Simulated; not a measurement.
**SnSeO: from a guess to a relaxed structure**

Where does this trial cell of SnSeO go when cell and atoms are let free?

Computed with an electronic-structure code (DFT PBE, scalar-relativistic, plane waves, PAW, unless a step's input says otherwise).

## 1. The structure to begin with

Symmetry: P6_3/mmc, No. 194, hexagonal system. Conventional cell: a = 4.309 Å, b = 4.309 Å, c = 7.793 Å, α = 90.00°, β = 90.00°, γ = 120.00°. Sn (site symmetry -6m2) is surrounded by 3 Se at 2.49 Å and 6 O at 3.16 Å. O (site symmetry -3m) has 6 Sn at 3.16 Å and 6 Se at 3.16 Å in its first shell of neighbours.

Coordinates:

```cif
data_structure
_symmetry_space_group_name_H-M 'P6_3/mmc'
_symmetry_Int_Tables_number 194
_cell_length_a 4.3088
_cell_length_b 4.3088
_cell_length_c 7.7927
_cell_angle_alpha 90.000
_cell_angle_beta 90.000
_cell_angle_gamma 120.000
_cell_volume 125.29
loop_
_atom_site_label
_atom_site_type_symbol
_atom_site_symmetry_multiplicity
_atom_site_Wyckoff_symbol
_atom_site_fract_x
_atom_site_fract_y
_atom_site_fract_z
_atom_site_occupancy
Sn1 Sn 2 c 0.66667 0.33333 0.75000 1
Se1 Se 2 d 0.66667 0.33333 0.25000 1
O1 O 2 a 0.00000 0.00000 0.50000 1
```

The cell is invented: species swapped into a database cell of PrAsPd (P6_3/mmc, No. 194), with O on the Pr sites, Se on the As sites and Sn on the Pd sites. Lengths come from tabulated atomic sizes and are only a guess.

## 2. A first look at the guess

input.yaml

```yaml
crystal:
  lattice:
    - [4.3087795, 0.0, 0.0]
    - [-2.15438975, 3.7315125, 0.0]
    - [0.0, 0.0, 7.79274501]
  atoms:
    - { symbol: Sn, position: [0.66666667, 0.33333333, 0.75] }
    - { symbol: Sn, position: [0.33333333, 0.66666667, 0.25] }
    - { symbol: Se, position: [0.66666667, 0.33333333, 0.25] }
    - { symbol: Se, position: [0.33333333, 0.66666667, 0.75] }
    - { symbol: O, position: [0.0, 0.0, 0.5] }
    - { symbol: O, position: [0.0, 0.0, 0.0] }
basis:
  ecutwfc: 420
kpoints:
  mp_grid: { grid: [6, 6, 2] }
hamiltonian:
  xc: pbe
scf:
  occupations: { method: gaussian, width: 0.1 }
  lower_state_search: "off"
output:
  forces: true
  stress: true
  eigenvalues: true
```

Command:

```bash
dft run input.yaml --threads 1 --pin off --max-ram 2560MiB --backend cpu --events-out ev --progress --plain --runs-dir out
```

Standard output, cut to the lines that bear on the results:

```text
Warning: RAYON_NUM_THREADS=1 ignored (pool sized by the plan → 1); use --threads N
[...]
Pseudopotentials: kind: paw
Pseudopotential: Sn, paw, valence charge 14, recommended cutoff 420 eV (normal), Sn.paw
Pseudopotential: Se, paw, valence charge 16, recommended cutoff 420 eV (normal), Se.paw
Pseudopotential: O, paw, valence charge 6, recommended cutoff 420 eV (normal), O.paw
Functional definition: PBE
[...]
Crystal: 6 atoms, lattice volume = 125.294 Å³
Basis set: ecut = 420 eV, 2385 PW (Γ), exchange–correlation on 60×60×108 points (8 copies of the dense FFT grid, shifted against one another)
Bands: 44, of which v1, the nominal top of the filled ones, is band 36 counted from 1 (35 counted from 0)
Symmetry: 24 space group operations
[...]
SCF converged after 8 iterations
Free energy (F): -24113.249785 eV
[...]
E sigma→0 (E₀):  -24113.232094 eV
Entropy (-TS):   -0.035382 eV (-5.897 meV/atom)
Fermi energy:    7.865654 eV
[...]
--- Forces (eV/Å), atoms counted from 1 ---
  atom   1  Sn    -0.00000000    -0.00000000     0.00000000
  atom   2  Sn    -0.00000000     0.00000000     0.00000000
  atom   3  Se    -0.00000000    -0.00000000     0.00000000
  atom   4  Se     0.00000000     0.00000000     0.00000000
  atom   5  O      0.00000000    -0.00000000     0.00000000
  atom   6  O     -0.00000000    -0.00000000     0.00000000
[...]
--- Stress (GPa, compression-positive) ---
       10.646036       0.000000       0.000000
        0.000000      10.646036       0.000000
        0.000000       0.000000     -10.286861
  P = ⅓ Tr σ = 3.6684 GPa (36.684 kbar)
--- Band table (eV; the first three rows and the last of 14) ---
[...]
```

Wall time 3.5 s (1 thread of AMD EPYC 7B13 (Zen 3), shared host); peak memory 0.46 GiB.

Read-out: pressure 3.7 GPa, largest force 0.00 eV/Å, gap on this mesh none (metal). The relaxation goes to the converged mesh at once.

[end of part 1 of 3]
